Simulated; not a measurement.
# AsH₂+ (singlet): one geometry, many settings at angle H2–As1–H3 = 87.0°, part 2 of 2

Gaussian basis; the settings change from run to run.

## Step 6: HF/cc-pVTZ-DK

in.yaml reads:

```yaml
crystal:
  periodic: [false, false, false]
  atoms:
    - {symbol: As, position_ang: [0.000000, -0.029078, 0.000000]}
    - {symbol: H, position_ang: [0.000000, 1.080709, -1.053146]}
    - {symbol: H, position_ang: [0.000000, 1.080706, 1.053149]}
basis:
  gaussian: {orbitals: cc-pVTZ-DK}
total_charge: 1
magnetization: {spin_polarized: false}
hamiltonian: {xc: hf}
output: {orbitals: {seedname: orbitals}}
```

The run is started by

```
> dft run in.yaml --threads 1 --pin off --events-out ev --progress --plain --max-ram 2393MiB
```

Log:

```text
Functional definition: HF
  name "HF"
  cite "Fock, Z. Phys. 61, 126 (1930) doi:10.1007/BF01340294"
  parent pbe
  exchange = exact_x
  correlation = 0
591 factors; their error is unknown
mean field evaluation 1: about -61491.7831 eV, gradient 8.6e0 eV
mean field evaluation 2: about -61492.0343 eV, gradient 2.5e0 eV
mean field evaluation 4: about -61492.0595 eV, gradient 1.8e-1 eV
mean field evaluation 8: about -61493.5495 eV, gradient 5.0e-2 eV
mean field -61493.54947595 eV, -2259.8462614164 hartree, gradient 1.0e-5 eV, S^2 0.000000; 0 other end points of the search recorded, 0 dependent functions left out
reference -61493.54947595 eV, -2259.8462614164 hartree; 17, 17 occupied and 54, 54 virtual orbitals, 591 factors
Total energy: -61493.54947595 eV, -2259.8462614164 hartree
Relativity: scalar
```

Wall time 0.39 s (1 thread of Arm Neoverse V1, shared host).

## Step 7: NEVPT4(SD)(2,6)/cc-pVDZ

in.yaml: that of step 6 with these lines changed.

```diff
@@ -7,6 +7,4 @@
 basis:
-  gaussian: {orbitals: cc-pVTZ-DK}
+  gaussian: {orbitals: cc-pVDZ}
 total_charge: 1
-magnetization: {spin_polarized: false}
-hamiltonian: {xc: hf}
-output: {orbitals: {seedname: orbitals}}
+correlation: {method: fic_nevpt4_sd, electrons: valence, active_space: {window: {electrons: 2, orbitals: 6}}}
```

Same command.

Log:

```text
Functional definition: HF
  name "HF"
  cite "Fock, Z. Phys. 61, 126 (1930) doi:10.1007/BF01340294"
  parent pbe
  exchange = exact_x
  correlation = 0
417 factors; integrals over basis functions are off by at most 7.1e-4 eV
mean field evaluation 1: about -60816.7319 eV, gradient 6.8e0 eV
mean field evaluation 2: about -60816.7325 eV, gradient 6.8e0 eV
mean field evaluation 4: about -60816.9357 eV, gradient 2.7e-1 eV
mean field evaluation 8: about -60816.9361 eV, gradient 5.4e-7 eV
mean field -60816.93612106 eV, -2234.9811792491 hartree, gradient 9.8e-6 eV, S^2 0.000000; 0 other end points of the search recorded, 0 dependent functions left out; unrestricted orbitals would lower it
reference -60816.93612106 eV, -2234.9811792491 hartree; 17, 17 occupied and 20, 20 virtual orbitals, 417 factors
state -60817.78214060 eV, -2235.0122698936 hartree
state -60817.78214060 eV, -2235.0122698936 hartree; corrected -60820.47910475 eV, -2235.1113814980 hartree
Total energy: -60820.47910475 eV, -2235.1113814980 hartree
```

It took 4.2 s on 1 thread of Arm Neoverse V1, shared host.

From the report: 18 determinants; active occupations 1.93, 0.05, 0.01, 0.01, 0.00, 0.00.

## Step 8: CCSD(T) on RHF/cc-pVTZ-DK

in.yaml reads:

```yaml
crystal:
  periodic: [false, false, false]
  atoms:
    - {symbol: As, position_ang: [0.000000, -0.029078, 0.000000]}
    - {symbol: H, position_ang: [0.000000, 1.080709, -1.053146]}
    - {symbol: H, position_ang: [0.000000, 1.080706, 1.053149]}
basis:
  gaussian: {orbitals: cc-pVTZ-DK}
total_charge: 1
magnetization: {spin_polarized: false}
correlation: {method: ccsd_t, electrons: valence}
output: {forces: true}
```

Same command.

Log:

```text
Functional definition: HF
  name "HF"
  cite "Fock, Z. Phys. 61, 126 (1930) doi:10.1007/BF01340294"
  parent pbe
  exchange = exact_x
  correlation = 0
435 factors; integrals over basis functions are off by at most 8.6e-4 eV
mean field evaluation 1: about -61493.2321 eV, gradient 8.7e0 eV
mean field evaluation 2: about -61493.2713 eV, gradient 8.7e0 eV
mean field evaluation 4: about -61493.5464 eV, gradient 9.1e-1 eV
mean field evaluation 8: about -61493.5501 eV, gradient 1.5e-3 eV
mean field evaluation 16: about -61493.5456 eV, gradient 1.0e0 eV
mean field -61493.55011891 eV, -2259.8462850446 hartree, gradient 1.1e-6 eV, S^2 0.000000; 0 other end points of the search recorded, 0 dependent functions left out; unrestricted orbitals would lower it
9 core orbitals not correlated: weight in the atoms' cores, before any rotation towards them, 1.000 or more for the frozen orbitals, at most 0.000 for the correlated occupied ones
reference -61493.55011891 eV, -2259.8462850446 hartree; 8, 8 occupied and 54, 54 virtual orbitals, 435 factors
second order -5.00709374 eV of doubles, -0.00000000 eV of singles
cycle   1  -5.33745181 eV  change   -3.3e-1 eV  update   6.2e-2
cycle   2  -5.59536746 eV  change   -2.6e-1 eV  update   2.4e-2
cycle   3  -5.61231236 eV  change   -1.7e-2 eV  update   8.8e-3
cycle   4  -5.61396028 eV  change   -1.6e-3 eV  update   3.0e-3
cycle   5  -5.61370696 eV  change    2.5e-4 eV  update   8.6e-4
cycle   6  -5.61358736 eV  change    1.2e-4 eV  update   2.8e-4
cycle   7  -5.61367956 eV  change   -9.2e-5 eV  update   9.6e-5
cycle   8  -5.61368804 eV  change   -8.5e-6 eV  update   3.0e-5
cycle   9  -5.61368141 eV  change    6.6e-6 eV  update   7.6e-6
cycle  10  -5.61368347 eV  change   -2.1e-6 eV  update   2.0e-6
perturbative correction -0.18671600 eV, -0.0068616866 hartree
the calculation of the forces begins
Total energy: -61499.35051838 eV, -2260.0594457936 hartree
Relativity: scalar
Atom 0 at     0.000000    -0.029078     0.000000 Å, force     0.000000     0.676369     0.000001 eV/Å
Atom 1 at     0.000000     1.080709    -1.053146 Å, force    -0.000000    -0.338185     0.022489 eV/Å
Atom 2 at     0.000000     1.080706     1.053149 Å, force     0.000000    -0.338185    -0.022489 eV/Å
Dipole moment:    -0.000000     0.175029     0.000000 e Å
```

Run time: 6 s. Hardware: 1 thread of Arm Neoverse V1, shared host.

From the report: correlation -5.8004 eV; T1 0.009; largest double amplitude 0.08.

## Step 9: CCSD on RHF/cc-pVTZ

in.yaml: that of step 8 with these lines changed.

```diff
@@ -7,6 +7,6 @@
 basis:
-  gaussian: {orbitals: cc-pVTZ-DK}
+  gaussian: {orbitals: cc-pVTZ}
 total_charge: 1
 magnetization: {spin_polarized: false}
-correlation: {method: ccsd_t, electrons: valence}
-output: {forces: true}
+correlation: {method: ccsd, electrons: outside_noble_gas}
+scf: {omitted_lower_state_checks: [cluster_reference]}
```

Launched as before.

Log:

```text
Functional definition: HF
  name "HF"
  cite "Fock, Z. Phys. 61, 126 (1930) doi:10.1007/BF01340294"
  parent pbe
  exchange = exact_x
  correlation = 0
these checks for a lower state are left out or cut short: cluster_reference
435 factors; integrals over basis functions are off by at most 8.6e-4 eV
mean field evaluation 1: about -60818.6336 eV, gradient 8.6e0 eV
mean field evaluation 2: about -60818.6730 eV, gradient 8.6e0 eV
mean field evaluation 4: about -60818.9484 eV, gradient 8.7e-1 eV
mean field evaluation 8: about -60818.9521 eV, gradient 1.5e-3 eV
mean field -60818.95209083 eV, -2235.0552647718 hartree, gradient 1.1e-6 eV, S^2 0.000000; 0 other end points of the search recorded, 0 dependent functions left out; unrestricted orbitals would lower it
14 core orbitals not correlated: weight in the atoms' cores, before any rotation towards them, 1.000 or more for the frozen orbitals, at most 0.000 for the correlated occupied ones
reference -60818.95209083 eV, -2235.0552647718 hartree; 3, 3 occupied and 54, 54 virtual orbitals, 435 factors
second order -3.04095546 eV of doubles, -0.00000000 eV of singles
cycle   1  -3.52616900 eV  change   -4.9e-1 eV  update   5.7e-2
cycle   2  -3.74074907 eV  change   -2.1e-1 eV  update   2.4e-2
cycle   3  -3.74984530 eV  change   -9.1e-3 eV  update   6.8e-3
cycle   4  -3.75075780 eV  change   -9.1e-4 eV  update   2.4e-3
cycle   5  -3.75047765 eV  change    2.8e-4 eV  update   8.9e-4
cycle   6  -3.75048830 eV  change   -1.1e-5 eV  update   2.7e-4
cycle   7  -3.75058409 eV  change   -9.6e-5 eV  update   8.8e-5
cycle   8  -3.75057589 eV  change    8.2e-6 eV  update   2.7e-5
cycle   9  -3.75056728 eV  change    8.6e-6 eV  update   7.1e-6
cycle  10  -3.75057123 eV  change   -4.0e-6 eV  update   1.5e-6
Total energy: -60822.70266206 eV, -2235.1930957222 hartree
Checks for a lower state left out: cluster_reference
```

Wall time 0.75 s (1 thread of Arm Neoverse V1, shared host).

From the report: correlation -3.7506 eV; T1 0.012; largest double amplitude 0.08.

## Step 10: BCCD(T) on RHF/cc-pVDZ

in.yaml reads:

```yaml
crystal:
  periodic: [false, false, false]
  atoms:
    - {symbol: As, position_ang: [0.000000, -0.029078, 0.000000]}
    - {symbol: H, position_ang: [0.000000, 1.080709, -1.053146]}
    - {symbol: H, position_ang: [0.000000, 1.080706, 1.053149]}
basis:
  gaussian: {orbitals: cc-pVDZ, fitting: {mean_field: def2-universal-jkfit}}
total_charge: 1
magnetization: {spin_polarized: false}
correlation: {method: bccd_t, electrons: valence}
accuracy: high
scf: {lower_state_search: full}
output: {forces: true}
```

Launched as before.

Log:

```text
Functional definition: HF
  name "HF"
  cite "Fock, Z. Phys. 61, 126 (1930) doi:10.1007/BF01340294"
  parent pbe
  exchange = exact_x
  correlation = 0
302 factors; integrals over basis functions are off by at most 4.0e-1 eV
mean field evaluation 1: about -60816.7319 eV, gradient 6.8e0 eV
mean field evaluation 2: about -60816.9198 eV, gradient 1.6e0 eV
mean field evaluation 4: about -60816.9351 eV, gradient 5.6e-2 eV
mean field evaluation 8: about -60816.9189 eV, gradient 1.6e0 eV
mean field -60816.93510259 eV, -2234.9811418209 hartree, gradient 2.0e-8 eV, S^2 0.000000; 0 other end points of the search recorded, 0 dependent functions left out; unrestricted orbitals would lower it
9 core orbitals not correlated: weight in the atoms' cores, before any rotation towards them, 1.000 or more for the frozen orbitals, at most 0.000 for the correlated occupied ones
reference -60816.93510259 eV, -2234.9811418209 hartree; 8, 8 occupied and 20, 20 virtual orbitals, 302 factors
second order -2.86765573 eV of doubles, -0.00000000 eV of singles
cycle   1  -3.35408423 eV  change   -4.9e-1 eV  update   5.9e-2
cycle   2  -3.57492493 eV  change   -2.2e-1 eV  update   2.5e-2
cycle   3  -3.58351008 eV  change   -8.6e-3 eV  update   7.2e-3
cycle   4  -3.58466955 eV  change   -1.2e-3 eV  update   2.6e-3
cycle   5  -3.58435906 eV  change    3.1e-4 eV  update   8.7e-4
cycle   6  -3.58420251 eV  change    1.6e-4 eV  update   2.8e-4
cycle   7  -3.58431551 eV  change   -1.1e-4 eV  update   9.3e-5
cycle   8  -3.58433693 eV  change   -2.1e-5 eV  update   2.7e-5
cycle   9  -3.58432768 eV  change    9.3e-6 eV  update   6.1e-6
cycle  10  -3.58433076 eV  change   -3.1e-6 eV  update   1.3e-6
cycle  11  -3.58433076 eV  change   -3.8e-9 eV  update   3.4e-7
cycle  12  -3.58433070 eV  change    5.7e-8 eV  update   1.1e-7
cycle  13  -3.58433068 eV  change    2.6e-8 eV  update   3.6e-8
cycle  14  -3.58433065 eV  change    2.2e-8 eV  update   1.8e-8
cycle  15  -3.58433069 eV  change   -3.4e-8 eV  update   5.7e-8
cycle  16  -3.58433068 eV  change    4.6e-9 eV  update   2.2e-8
cycle  17  -3.58433069 eV  change   -5.2e-9 eV  update   5.4e-9
cycle  18  -3.58433069 eV  change   2.0e-10 eV  update   1.5e-9
perturbative correction -0.08161654 eV, -0.0029993526 hartree
the calculation of the forces begins
Total energy: -60820.60104982 eV, -2235.1158628968 hartree
Atom 0 at     0.000000    -0.029078     0.000000 Å, force     0.000000     0.310518     0.000000 eV/Å
Atom 1 at     0.000000     1.080709    -1.053146 Å, force     0.000000    -0.155259    -0.202597 eV/Å
Atom 2 at     0.000000     1.080706     1.053149 Å, force    -0.000000    -0.155259     0.202596 eV/Å
Dipole moment:     0.000000     0.188434     0.000000 e Å
```

Wall time 1.1 s (1 thread of Arm Neoverse V1, shared host).

From the report: correlation -3.6659 eV; largest double amplitude 0.08.

## Step 11: The runs in one table

 † marks a result that the program doubts.

```tsv
level	correlated	functions	energy (eV)	time
CCSD(T) on RHF/cc-pVDZ	valence	37	-60820.6039	0.93 s
MRCISD+Q(4,3)/6-31G †	outside noble gas	33	-60809.7321	1.4 s
MP2 on RHF/def2-SVP	outside noble gas	42	-60812.6284	0.39 s
BCCD(T) on RHF/def2-mTZVP (relativity set)	outside noble gas	42	-61350.1220	1 s
HF/cc-pVTZ-DK		71	-61493.5495	0.39 s
NEVPT4(SD)(2,6)/cc-pVDZ	valence	37	-60820.4791	4.2 s
CCSD(T) on RHF/cc-pVTZ-DK	valence	71	-61499.3505	6 s
CCSD on RHF/cc-pVTZ	outside noble gas	71	-60822.7027	0.75 s
BCCD(T) on RHF/cc-pVDZ	valence	37	-60820.6010	1.1 s
```

## Step 12: What came out

What follows sums up all 2 parts.

| quantity | value |
| --- | --- |
| runs | 9 |
| quickest | MP2 on RHF/def2-SVP, 0.39 s |
| slowest | CCSD(T) on RHF/cc-pVTZ-DK, 6 s |

**Reading.** Total energies in different bases, with other cores or another treatment of relativity can't be set against each other. CCSD(T) on RHF/cc-pVTZ-DK took 15 times as long as MP2 on RHF/def2-SVP; the jobs differ in more than the method.
